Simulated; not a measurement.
# CO on a Si(110) slab cut from the Fd-3m phase: a line through an energy map, part 2 of 2

Aim: follow the energy of CO on a Si(110) slab cut from the Fd-3m phase (6 atoms of substrate and one adsorbate in a 1 × 1 cell) along one coordinate, position of O7 along the second surface vector, from above Si5, with the other held at position of O7 along the first surface vector, from above Si5 = 0.333.

DFT PBE+D3(BJ), scalar-relativistic, plane waves, PAW. Earlier steps stand in the parts before.

### 7 Grid point (2/6, 2/6) of the map's two axes

Contents of input.yaml:

```yaml
crystal:
  lattice:
    - [3.8333442603, 0.0, 0.0]
    - [0.0, 5.4211674422, 0.0]
    - [0.0, 0.0, 22.5377548805]
  atoms:
    - { symbol: Si, position: [0.5, 0.0, 0.1774799673] }
    - { symbol: Si, position: [0.0, 0.25, 0.1774799673] }
    - { symbol: Si, position: [0.0, 0.5038841205, 0.2602884661] }
    - { symbol: Si, position: [0.5, 0.7461158795, 0.2602884661] }
    - { symbol: Si, position: [0.5, 0.0086034179, 0.3411056213] }
    - { symbol: Si, position: [0.0, 0.2413965821, 0.3411056213] }
    - { symbol: O, position: [0.8333333333, 0.3419367512, 0.478652596] }
    - { symbol: C, position: [0.8333333333, 0.3419367512, 0.5296780866] }
basis:
  ecutwfc: 420
kpoints:
  mp_grid: { grid: [7, 5, 1] }
hamiltonian:
  xc: pbe
  pseudopotentials: { kind: paw, paw: { folder: soft_1 } }
  dispersion: d3bj
scf:
  occupations: { method: gaussian, width: 0.05 }
output:
  forces: true
  eigenvalues: true
efield:
  axis: 3
  dipole_correction: true
  ramp_width: 0.04
```

Command:

```bash
$ dft run input.yaml --threads 1 --pin off --max-ram 3072MiB --backend cpu --events-out ev --progress --plain --runs-dir out
```

The program printed, cut to the lines that bear on the results:

```text
Warning: RAYON_NUM_THREADS=1 ignored (pool sized by the plan → 1); use --threads N
[...]
Pseudopotentials: kind: paw
Pseudopotential: Si, paw, valence charge 4, recommended cutoff 420 eV (normal), <dir>
Pseudopotential: O, paw, valence charge 6, recommended cutoff 420 eV (normal), <dir>
Pseudopotential: C, paw, valence charge 4, recommended cutoff 420 eV (normal), <dir>
Functional definition: PBE
[...]
Crystal: 8 atoms, lattice volume = 468.362 Å³
Basis set: ecut = 420 eV, 9165 PW (Γ), exchange–correlation on 54×80×320 points (8 copies of the dense FFT grid, shifted against one another)
Bands: 25, of which v1, the nominal top of the filled ones, is band 17 counted from 1 (16 counted from 0)
Symmetry: 1 space group operations
Space group: P1 (ITA 1), of the structure as read, at distance tolerance 7.8e-5 Å
k-points: 18 of 35 (time reversal used)
[...]
SCF converged after 11 iterations
Free energy (F): -4628.901584 eV
[...]
E sigma→0 (E₀):  -4628.898429 eV
Entropy (-TS):   -0.006309 eV (-0.789 meV/atom)
Fermi energy:    -1.495597 eV
Dipole field:    D = 0.001356 V/Å  (p = 0.003510 e·Å, saw-weighted, corrected)
Work function:   Φ+ = 4.7983 eV   Φ− = 4.8289 eV
Levels:          The Fermi level and band energies are counted from a zero that moves with the ramp; work functions are not
[...]
--- Forces (eV/Å), atoms counted from 1 ---
  atom   1  Si     0.00591650     0.55417886    -0.05294590
  atom   2  Si    -0.00394934    -0.55226774    -0.05393492
  atom   3  Si     0.00320471    -0.07909939    -0.00095831
  atom   4  Si    -0.00156060     0.10253633    -0.00094944
  atom   5  Si    -0.00743859    -0.03378790     0.08892570
  atom   6  Si     0.03006598    -0.02152674    -0.10146799
  atom   7  O     -0.03580648     0.03308846     1.61141928
  atom   8  C      0.00960768    -0.00322602    -1.49006740
[...]
--- Band table (eV; the first three rows and the last of 18) ---
[... band rows left out ...]
[...]
```

It took 45 s on 1 thread of Arm Neoverse N1, shared host; peak memory 0.56 GiB.

Read from this run: work function 4.80 eV (top face), 4.83 eV (bottom face).

### 8 Point (2/6, 3/6) of the map's two axes

input.yaml: that of step 7 with these lines changed.

```diff
@@ -12,4 +12,4 @@
     - { symbol: Si, position: [0.0, 0.2413965821, 0.3411056213] }
-    - { symbol: O, position: [0.8333333333, 0.3419367512, 0.478652596] }
-    - { symbol: C, position: [0.8333333333, 0.3419367512, 0.5296780866] }
+    - { symbol: O, position: [0.8333333333, 0.5086034179, 0.478652596] }
+    - { symbol: C, position: [0.8333333333, 0.5086034179, 0.5296780866] }
 basis:
```

Command:

```bash
$ dft run input.yaml --threads 1 --pin off --max-ram 3072MiB --backend cpu --events-out ev --progress --plain --runs-dir out
```

The program printed, cut to the lines that bear on the results:

```text
Warning: RAYON_NUM_THREADS=1 ignored (pool sized by the plan → 1); use --threads N
[...]
Pseudopotentials: kind: paw
Pseudopotential: Si, paw, valence charge 4, recommended cutoff 420 eV (normal), <dir>
Pseudopotential: O, paw, valence charge 6, recommended cutoff 420 eV (normal), <dir>
Pseudopotential: C, paw, valence charge 4, recommended cutoff 420 eV (normal), <dir>
Functional definition: PBE
[...]
Crystal: 8 atoms, lattice volume = 468.362 Å³
Basis set: ecut = 420 eV, 9165 PW (Γ), exchange–correlation on 54×80×320 points (8 copies of the dense FFT grid, shifted against one another)
Bands: 25, of which v1, the nominal top of the filled ones, is band 17 counted from 1 (16 counted from 0)
Symmetry: 1 space group operations
Space group: P1 (ITA 1), of the structure as read, at distance tolerance 7.8e-5 Å
k-points: 18 of 35 (time reversal used)
[...]
SCF converged after 11 iterations
Free energy (F): -4628.929807 eV
[...]
E sigma→0 (E₀):  -4628.926433 eV
Entropy (-TS):   -0.006749 eV (-0.844 meV/atom)
Fermi energy:    -1.573739 eV
Dipole field:    D = -0.005763 V/Å  (p = -0.014916 e·Å, saw-weighted, corrected)
Work function:   Φ+ = 4.9667 eV   Φ− = 4.8369 eV
Levels:          The Fermi level and band energies are counted from a zero that moves with the ramp; work functions are not
[...]
--- Forces (eV/Å), atoms counted from 1 ---
  atom   1  Si     0.00247313     0.54970432    -0.05882650
  atom   2  Si    -0.00166236    -0.54890077    -0.05875094
  atom   3  Si     0.00059330    -0.07638676     0.00722428
  atom   4  Si     0.00046866     0.08786827     0.00317941
  atom   5  Si    -0.00423619    -0.00444674     0.09021445
  atom   6  Si     0.01510823    -0.03280766    -0.00366580
  atom   7  O     -0.01663980     0.02991892     1.53623181
  atom   8  C      0.00391126    -0.00510629    -1.51557457
[...]
--- Band table (eV; the first three rows and the last of 18) ---
[... band rows left out ...]
[...]
```

Run time: 43 s. Hardware: 1 thread of Arm Neoverse N1, shared host; peak memory 0.55 GiB.

This gives work function 4.97 eV (top face), 4.84 eV (bottom face); dipole along +c -0.015 e·Å per cell.

### 9 Grid point (2/6, 4/6) of the map's two axes

input.yaml: that of step 8 with these lines changed.

```diff
@@ -12,4 +12,4 @@
     - { symbol: Si, position: [0.0, 0.2413965821, 0.3411056213] }
-    - { symbol: O, position: [0.8333333333, 0.5086034179, 0.478652596] }
-    - { symbol: C, position: [0.8333333333, 0.5086034179, 0.5296780866] }
+    - { symbol: O, position: [0.8333333333, 0.6752700846, 0.478652596] }
+    - { symbol: C, position: [0.8333333333, 0.6752700846, 0.5296780866] }
 basis:
```

Command:

```bash
$ dft run input.yaml --threads 1 --pin off --max-ram 3072MiB --backend cpu --events-out ev --progress --plain --runs-dir out
```

The program printed, cut to the lines that bear on the results:

```text
[...]
SCF converged after 11 iterations
Free energy (F): -4628.940624 eV
[...]
E sigma→0 (E₀):  -4628.937198 eV
Entropy (-TS):   -0.006853 eV (-0.857 meV/atom)
Fermi energy:    -1.604101 eV
Dipole field:    D = -0.008710 V/Å  (p = -0.022544 e·Å, saw-weighted, corrected)
Work function:   Φ+ = 5.0339 eV   Φ− = 4.8376 eV
Levels:          The Fermi level and band energies are counted from a zero that moves with the ramp; work functions are not
[...]
--- Forces (eV/Å), atoms counted from 1 ---
  atom   1  Si     0.00146972     0.54929363    -0.05839695
  atom   2  Si    -0.00177261    -0.54892017    -0.06107444
  atom   3  Si    -0.00044259    -0.08183898     0.00647855
  atom   4  Si     0.00002530     0.07800108     0.00488914
  atom   5  Si    -0.00947666     0.01510566     0.05580597
  atom   6  Si     0.00533401    -0.01041875     0.06578309
  atom   7  O      0.00604809    -0.00088781     1.51223211
  atom   8  C     -0.00121756    -0.00035953    -1.52566366
[...]
--- Band table (eV; the first three rows and the last of 18) ---
  k-point 0: bands = ["-26.0053", "-13.0248", "-11.2186", "-11.0877", "-9.7211", "-8.6902", "-8.6415", "-8.4741", "-6.1729", "-6.1147", "-4.9075", "-4.7924", "-4.1004", "-2.8224", "-2.3104", "-2.0071", "-1.9055", "-1.3234", "-0.4152", "0.4583", "0.8823", "1.0134", "1.3587", "1.4853", "1.6737"]
[...]
```

Wall time 43 s (1 thread of Arm Neoverse N1, shared host); peak memory 0.56 GiB.

From the log: work function 5.03 eV (top face), 4.84 eV (bottom face); dipole along +c -0.023 e·Å per cell.

### 10 Grid point (2/6, 5/6) of the map's two axes

input.yaml: that of step 9 with these lines changed.

```diff
@@ -12,4 +12,4 @@
     - { symbol: Si, position: [0.0, 0.2413965821, 0.3411056213] }
-    - { symbol: O, position: [0.8333333333, 0.6752700846, 0.478652596] }
-    - { symbol: C, position: [0.8333333333, 0.6752700846, 0.5296780866] }
+    - { symbol: O, position: [0.8333333333, 0.8419367512, 0.478652596] }
+    - { symbol: C, position: [0.8333333333, 0.8419367512, 0.5296780866] }
 basis:
```

Command:

```bash
$ dft run input.yaml --threads 1 --pin off --max-ram 3072MiB --backend cpu --events-out ev --progress --plain --runs-dir out
```

The program printed, cut to the lines that bear on the results:

```text
[...]
SCF converged after 11 iterations
Free energy (F): -4628.928895 eV
[...]
E sigma→0 (E₀):  -4628.925595 eV
Entropy (-TS):   -0.006601 eV (-0.825 meV/atom)
Fermi energy:    -1.567694 eV
Dipole field:    D = -0.005446 V/Å  (p = -0.014095 e·Å, saw-weighted, corrected)
Work function:   Φ+ = 4.9559 eV   Φ− = 4.8332 eV
Levels:          The Fermi level and band energies are counted from a zero that moves with the ramp; work functions are not
[...]
--- Forces (eV/Å), atoms counted from 1 ---
  atom   1  Si     0.00259187     0.55132943    -0.05340654
  atom   2  Si    -0.00399732    -0.55063988    -0.05946002
  atom   3  Si     0.00037396    -0.09236577     0.00372752
  atom   4  Si    -0.00178420     0.07669912    -0.00021465
  atom   5  Si    -0.02280239     0.02254583     0.00058964
  atom   6  Si     0.00417680     0.01569088     0.07594407
  atom   7  O      0.02788367    -0.02508772     1.53811427
  atom   8  C     -0.00650985     0.00199978    -1.50525230
[...]
--- Band table (eV; the first three rows and the last of 18) ---
  k-point 0: bands = ["-26.0599", "-12.9944", "-11.2797", "-11.0722", "-9.6878", "-8.6989", "-8.6513", "-8.5309", "-6.2317", "-6.0782", "-4.8707", "-4.7564", "-4.0694", "-2.7922", "-2.2732", "-1.9712", "-1.8741", "-1.3013", "-0.3849", "0.5262", "0.7807", "1.0292", "1.3126", "1.5189", "1.7311"]
[...]
```

Wall time 43 s (1 thread of Arm Neoverse N1, shared host); peak memory 0.55 GiB.

From the log: work function 4.96 eV (top face), 4.83 eV (bottom face); dipole along +c -0.014 e·Å per cell.

### 11 The line in numbers

What follows sums up all 2 parts.

```
position of O7 along the second surface vector, from above Si5  step  energy (meV)  slope (meV per unit fraction)  work function of the top face (eV)  dipole moment (e·Å)
                                                         0.000     3          36.4                            144                                4.84               −0.003
                                                         0.167     6          52.0                             20                                4.76                0.006
                                                         0.333     7          39.0                           −162                                4.80                0.004
                                                         0.500     8          10.8                           −134                                4.97               −0.015
                                                         0.667     9           0.0                              7                                5.03               −0.022
                                                         0.833    10          11.7                            125                                4.96               −0.014
```

Energies count from the lowest point of the line. Slopes come from the forces (and the stress, where the cell changes), not from differences of energies.

```csv
run,outcome
"step 4, run with pseudopotentials.kind nc, spin_polarized true, spin_orbit true, folder left out (against step 3)",refused
```

What this shows: The lowest point of the line is at 0.667. A fit to energies and slopes at the lowest point and its two neighbours puts the minimum at 0.6583, with a curvature of about 850 meV per (unit fraction)². The highest point computed, at 0.167, lies 52.0 meV above the lowest. This is one cut through a surface in two coordinates; the map's lowest point lies off it. Spin polarisation is off in the runs that give these values; a magnetic solution could lie lower.
